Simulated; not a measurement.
# C2H7AlN radical: one molecule under many settings, part 2 of 2

Gaussian basis; the settings change from run to run.

## Step 7: B3LYP5/cc-pVTZ

in.yaml

```yaml
crystal:
  periodic: [false, false, false]
  atoms:
    - {symbol: C, position_ang: [-0.490438, 1.295211, -0.273981]}
    - {symbol: N, position_ang: [-0.251496, -0.125191, -0.202722]}
    - {symbol: C, position_ang: [0.881284, -0.449914, 0.632061]}
    - {symbol: Al, position_ang: [-1.228882, -1.356131, -1.040450]}
    - {symbol: H, position_ang: [0.375821, 1.831042, -0.687783]}
    - {symbol: H, position_ang: [-0.691724, 1.722048, 0.719011]}
    - {symbol: H, position_ang: [-1.351942, 1.511736, -0.910971]}
    - {symbol: H, position_ang: [0.736538, -0.096118, 1.662972]}
    - {symbol: H, position_ang: [1.038468, -1.530402, 0.667746]}
    - {symbol: H, position_ang: [1.804919, 0.012829, 0.255673]}
    - {symbol: H, position_ang: [-0.757149, -2.872109, -0.800958]}
basis:
  gaussian: {orbitals: cc-pVTZ}
magnetization: {spin_polarized: true, initial_magnetization: 1}
hamiltonian: {xc: {name: B3LYP5}}
output: {forces: true}
```

Started as:

```
$ dft run in.yaml --threads 4 --pin off --events-out ev --progress --plain --max-ram 10444MiB
```

Output (excerpt; [...] marks lines left out):

```text
Functional definition: B3LYP5
  name "B3LYP5"
  cite "Stephens, Devlin, Chabalowski & Frisch, J. Phys. Chem. 98, 11623 (1994) doi:10.1021/j100096a001"
  cite "Becke, Phys. Rev. A 38, 3098 (1988) doi:10.1103/PhysRevA.38.3098"
  cite "Lee, Yang & Parr, Phys. Rev. B 37, 785 (1988) doi:10.1103/PhysRevB.37.785"
  cite "Vosko, Wilk & Nusair, Can. J. Phys. 58, 1200 (1980) doi:10.1139/p80-159"
[...]
1208 factors; their error is unknown
[...]
mean field -10272.66589463 eV, -377.5135085647 hartree, gradient 3.0e-5 eV, S^2 0.752968; 0 other end points of the search recorded, 0 dependent functions left out
[...]
reference -10272.66617990 eV, -377.5135190480 hartree; 20, 19 occupied and 202, 203 virtual orbitals, 1208 factors
Total energy: -10272.66617990 eV, -377.5135190480 hartree
Atom 0 at    -0.490438     1.295211    -0.273981 Å, force    -0.086663     0.342072    -0.039376 eV/Å
Atom 1 at    -0.251496    -0.125191    -0.202722 Å, force    -0.042119    -0.033386    -0.034697 eV/Å
Atom 2 at     0.881284    -0.449914     0.632061 Å, force     0.276500    -0.119382     0.200765 eV/Å
Atom 3 at    -1.228882    -1.356131    -1.040450 Å, force    -0.174861    -0.232512    -0.151054 eV/Å
Atom 4 at     0.375821     1.831042    -0.687783 Å, force    -0.034011     0.003552     0.017826 eV/Å
Atom 5 at    -0.691724     1.722048     0.719011 Å, force     0.007437     0.007750    -0.036878 eV/Å
Atom 6 at    -1.351942     1.511736    -0.910971 Å, force     0.043015     0.011797     0.033572 eV/Å
Atom 7 at     0.736538    -0.096118     1.662972 Å, force     0.023886    -0.014244    -0.024745 eV/Å
Atom 8 at     1.038468    -1.530402     0.667746 Å, force     0.011045     0.059516     0.012909 eV/Å
Atom 9 at     1.804919     0.012829     0.255673 Å, force    -0.016243    -0.018226     0.027981 eV/Å
Atom 10 at    -0.757149    -2.872109    -0.800958 Å, force    -0.007986    -0.006936    -0.006304 eV/Å
Dipole moment:     0.059951     0.192125     0.060500 e Å
```

Wall time 4.8 s (4 threads of Arm Neoverse V1, shared host); peak memory 0.63 GiB.

Largest force 0.362 eV/Å, dipole 1.01 D, ⟨S²⟩ 0.753.

## Step 8: r2SCAN/aug-cc-pVTZ

Options: charge -1, multiplicity 1, atoms shaken by 0.15 Å, D3(BJ) with three-body dispersion.

in.yaml

```yaml
crystal:
  periodic: [false, false, false]
  atoms:
    - {symbol: C, position_ang: [-0.232471, 1.455680, -0.195323]}
    - {symbol: N, position_ang: [-0.456545, -0.150306, -0.290974]}
    - {symbol: C, position_ang: [0.815517, -0.495125, 0.763042]}
    - {symbol: Al, position_ang: [-1.184361, -1.326140, -1.001365]}
    - {symbol: H, position_ang: [0.583853, 2.023518, -0.591520]}
    - {symbol: H, position_ang: [-0.493569, 1.753187, 0.640299]}
    - {symbol: H, position_ang: [-1.285529, 1.504638, -1.053110]}
    - {symbol: H, position_ang: [1.061715, -0.209756, 1.781374]}
    - {symbol: H, position_ang: [1.018633, -1.661669, 0.606492]}
    - {symbol: H, position_ang: [1.493063, -0.215104, 0.314175]}
    - {symbol: H, position_ang: [-0.929755, -2.813147, -0.833048]}
basis:
  gaussian: {orbitals: aug-cc-pVTZ}
total_charge: -1
hamiltonian: {xc: {name: r2SCAN}, dispersion: d3bjatm}
output: {forces: true}
```

Same command.

Output (excerpt; [...] marks lines left out):

```text
Functional definition: r2SCAN
  name "r2SCAN"
  cite "Furness, Kaplan, Ning, Perdew & Sun, J. Phys. Chem. Lett. 11, 8208 (2020) doi:10.1021/acs.jpclett.0c02405"
  cite "Furness, Kaplan, Ning, Perdew & Sun, J. Phys. Chem. Lett. 11, 9248 (2020) doi:10.1021/acs.jpclett.0c03077"
  parent r2scan
[...]
1399 factors; their error is unknown
[...]
mean field -10266.95049720 eV, -377.3034715830 hartree, gradient 2.5e-5 eV, S^2 0.000000; 5 other end points of the search recorded, 0 dependent functions left out
[...]
reference -10266.95052328 eV, -377.3034725415 hartree; 20, 20 occupied and 329, 329 virtual orbitals, 1399 factors
Total energy: -10267.01118174 eV, -377.3057016988 hartree
Atom 0 at    -0.232471     1.455680    -0.195323 Å, force    -3.974024    -5.641228   -11.040881 eV/Å
Atom 1 at    -0.456545    -0.150306    -0.290974 Å, force     8.830470     9.540601     7.999958 eV/Å
Atom 2 at     0.815517    -0.495125     0.763042 Å, force   -10.677669    -8.691264     4.888341 eV/Å
Atom 3 at    -1.184361    -1.326140    -1.001365 Å, force    -6.057686    -4.632057    -5.758762 eV/Å
Atom 4 at     0.583853     2.023518    -0.591520 Å, force     0.982910    -0.720177    -0.639848 eV/Å
Atom 5 at    -0.493569     1.753187     0.640299 Å, force    -2.640599     2.637958     8.115345 eV/Å
Atom 6 at    -1.285529     1.504638    -1.053110 Å, force     2.737890     1.182318     2.222712 eV/Å
Atom 7 at     1.061715    -0.209756     1.781374 Å, force    -1.361015     0.267402     0.739346 eV/Å
Atom 8 at     1.018633    -1.661669     0.606492 Å, force    -0.800443     1.972635     1.032206 eV/Å
Atom 9 at     1.493063    -0.215104     0.314175 Å, force    12.096750     5.639590    -8.340601 eV/Å
Atom 10 at    -0.929755    -2.813147    -0.833048 Å, force     0.863417    -1.555778     0.782185 eV/Å
Dipole moment:     1.559065     0.654471     1.306042 e Å
```

Run time: 19 s. Hardware: 4 threads of Arm Neoverse V1, shared host; peak memory 0.74 GiB.

Largest force 15.739 eV/Å.

## Step 9: B2PLYP/ANO-RCC-VTZP

in.yaml

```yaml
crystal:
  periodic: [false, false, false]
  atoms:
    - {symbol: C, position_ang: [-0.490438, 1.295211, -0.273981]}
    - {symbol: N, position_ang: [-0.251496, -0.125191, -0.202722]}
    - {symbol: C, position_ang: [0.881284, -0.449914, 0.632061]}
    - {symbol: Al, position_ang: [-1.228882, -1.356131, -1.040450]}
    - {symbol: H, position_ang: [0.375821, 1.831042, -0.687783]}
    - {symbol: H, position_ang: [-0.691724, 1.722048, 0.719011]}
    - {symbol: H, position_ang: [-1.351942, 1.511736, -0.910971]}
    - {symbol: H, position_ang: [0.736538, -0.096118, 1.662972]}
    - {symbol: H, position_ang: [1.038468, -1.530402, 0.667746]}
    - {symbol: H, position_ang: [1.804919, 0.012829, 0.255673]}
    - {symbol: H, position_ang: [-0.757149, -2.872109, -0.800958]}
basis:
  gaussian: {orbitals: ANO-RCC-VTZP}
magnetization: {spin_polarized: true, initial_magnetization: 1}
hamiltonian: {xc: {name: B2PLYP}}
```

Same command.

Output (excerpt; [...] marks lines left out):

```text
Functional definition: B2PLYP
  name "B2PLYP"
  cite "Grimme, J. Chem. Phys. 124, 034108 (2006) doi:10.1063/1.2148954"
  cite "Becke, Phys. Rev. A 38, 3098 (1988) doi:10.1103/PhysRevA.38.3098"
  cite "Lee, Yang & Parr, Phys. Rev. B 37, 785 (1988) doi:10.1103/PhysRevB.37.785"
[...]
1301 factors; integrals over basis functions are off by at most 1.2e-3 eV
[...]
mean field -10277.53292911 eV, -377.6923687829 hartree, gradient 5.7e-6 eV, S^2 0.754275; 1 other end points of the search recorded, 0 dependent functions left out
8 core orbitals not correlated: weight in the atoms' cores, before any rotation towards them, 1.000 or more for the frozen orbitals, at most 0.000 for the correlated occupied ones
reference -10277.53312688 eV, -377.6923760505 hartree; 12, 11 occupied and 202, 203 virtual orbitals, 1301 factors
second order -20.93473488 eV of doubles, -0.00000000 eV of singles
Total energy: -10283.18550529 eV, -377.9000971261 hartree
Relativity: scalar
```

It took 16 s on 4 threads of Arm Neoverse V1, shared host; peak memory 0.81 GiB.

⟨S²⟩ 0.754.

## Step 10: r2SCAN/STO-3G

This run has density fitting with def2-universal-jkfit, D3(BJ) with three-body dispersion.

in.yaml: that of step 9 with these lines changed.

```diff
@@ -15,4 +15,4 @@
 basis:
-  gaussian: {orbitals: ANO-RCC-VTZP}
+  gaussian: {orbitals: STO-3G, fitting: {mean_field: def2-universal-jkfit}}
 magnetization: {spin_polarized: true, initial_magnetization: 1}
-hamiltonian: {xc: {name: B2PLYP}}
+hamiltonian: {xc: {name: r2SCAN}, dispersion: d3bjatm}
```

Launched as before.

Output:

```text
Functional definition: r2SCAN
  name "r2SCAN"
  cite "Furness, Kaplan, Ning, Perdew & Sun, J. Phys. Chem. Lett. 11, 8208 (2020) doi:10.1021/acs.jpclett.0c02405"
  cite "Furness, Kaplan, Ning, Perdew & Sun, J. Phys. Chem. Lett. 11, 9248 (2020) doi:10.1021/acs.jpclett.0c03077"
  parent r2scan
  parameter k0 = 0.174
  parameter k1 = 0.065
  parameter a1 = 4.9479
  exchange = r2scan_x(k0 = k0, k1 = k1, a1 = a1)
  correlation = r2scan_c
481 factors; integrals over basis functions are off by at most 7.0e-3 eV
mean field evaluation 1: about -10144.0971 eV, gradient 1.7e1 eV
mean field evaluation 2: about -10139.1655 eV, gradient 3.4e1 eV
mean field evaluation 4: about -10145.9423 eV, gradient 1.0e0 eV
mean field evaluation 8: about -10145.9633 eV, gradient 1.7e-2 eV
mean field -10145.96327533 eV, -372.8572731876 hartree, gradient 5.2e-5 eV, S^2 0.754546; 0 other end points of the search recorded, 0 dependent functions left out
reference -10145.96328245 eV, -372.8572734490 hartree; 20, 19 occupied and 11, 12 virtual orbitals, 481 factors
Total energy: -10146.02346661 eV, -372.8594851760 hartree
```

It took 1.4 s on 4 threads of Arm Neoverse V1, shared host.

⟨S²⟩ 0.755.

## Step 11: The runs in one table

| level | charge | multiplicity | geometry | functions | energy (eV) | time |
| --- | --- | --- | --- | --- | --- | --- |
| B2GP-PLYP/def2-SVPD | 1 | 1 | relaxed | 140 | -10252.844 | 3.3 s |
| rPW86-PBE/6-31++G** | 0 | 4 | shaken | 122 | -10286.039 | 14 s |
| HF/cc-pVTZ | 0 | 2 | relaxed | 222 | -10237.271 | 3.4 s |
| B97M-V/def2-mTZVPP | 0 | 2 | relaxed | 119 | -10273.617 | 10 s |
| wPBEh/def2-SVP | 0 | 2 | relaxed | 95 | -10262.581 | 2.4 s |
| B3LYP5/cc-pVTZ | 0 | 2 | relaxed | 222 | -10272.666 | 4.8 s |
| r2SCAN/aug-cc-pVTZ | -1 | 1 | shaken | 349 | -10267.011 | 19 s |
| B2PLYP/ANO-RCC-VTZP | 0 | 2 | relaxed | 222 | -10283.186 | 16 s |
| r2SCAN/STO-3G | 0 | 2 | relaxed | 31 | -10146.023 | 1.4 s |

## Step 12: Outcome

What follows sums up all 2 parts.

| quantity | value |
| --- | --- |
| runs | 9 |
| quickest | r2SCAN/STO-3G, 1.4 s |
| slowest | r2SCAN/aug-cc-pVTZ, 19 s |
| spread of total energies, same state and geometry | 137.2 eV |
| dipole, same state and geometry | 0.86 to 1.01 D |

What this shows: Run time spans a factor of 13, from r2SCAN/STO-3G to r2SCAN/aug-cc-pVTZ. The jobs differ in tasks and options as well as level. The totals spread over 137 eV; they can't be compared across methods or bases. Some of these runs are scalar-relativistic and others not, which shifts the totals of all-electron atoms past neon by eV; core potentials, where a basis has them, take the core out of the total altogether. At the PBE0-D4/def2-TZVP geometry and in the same state, runs without warnings or point charges leave forces up to 0.36 eV/Å (B3LYP5/cc-pVTZ).
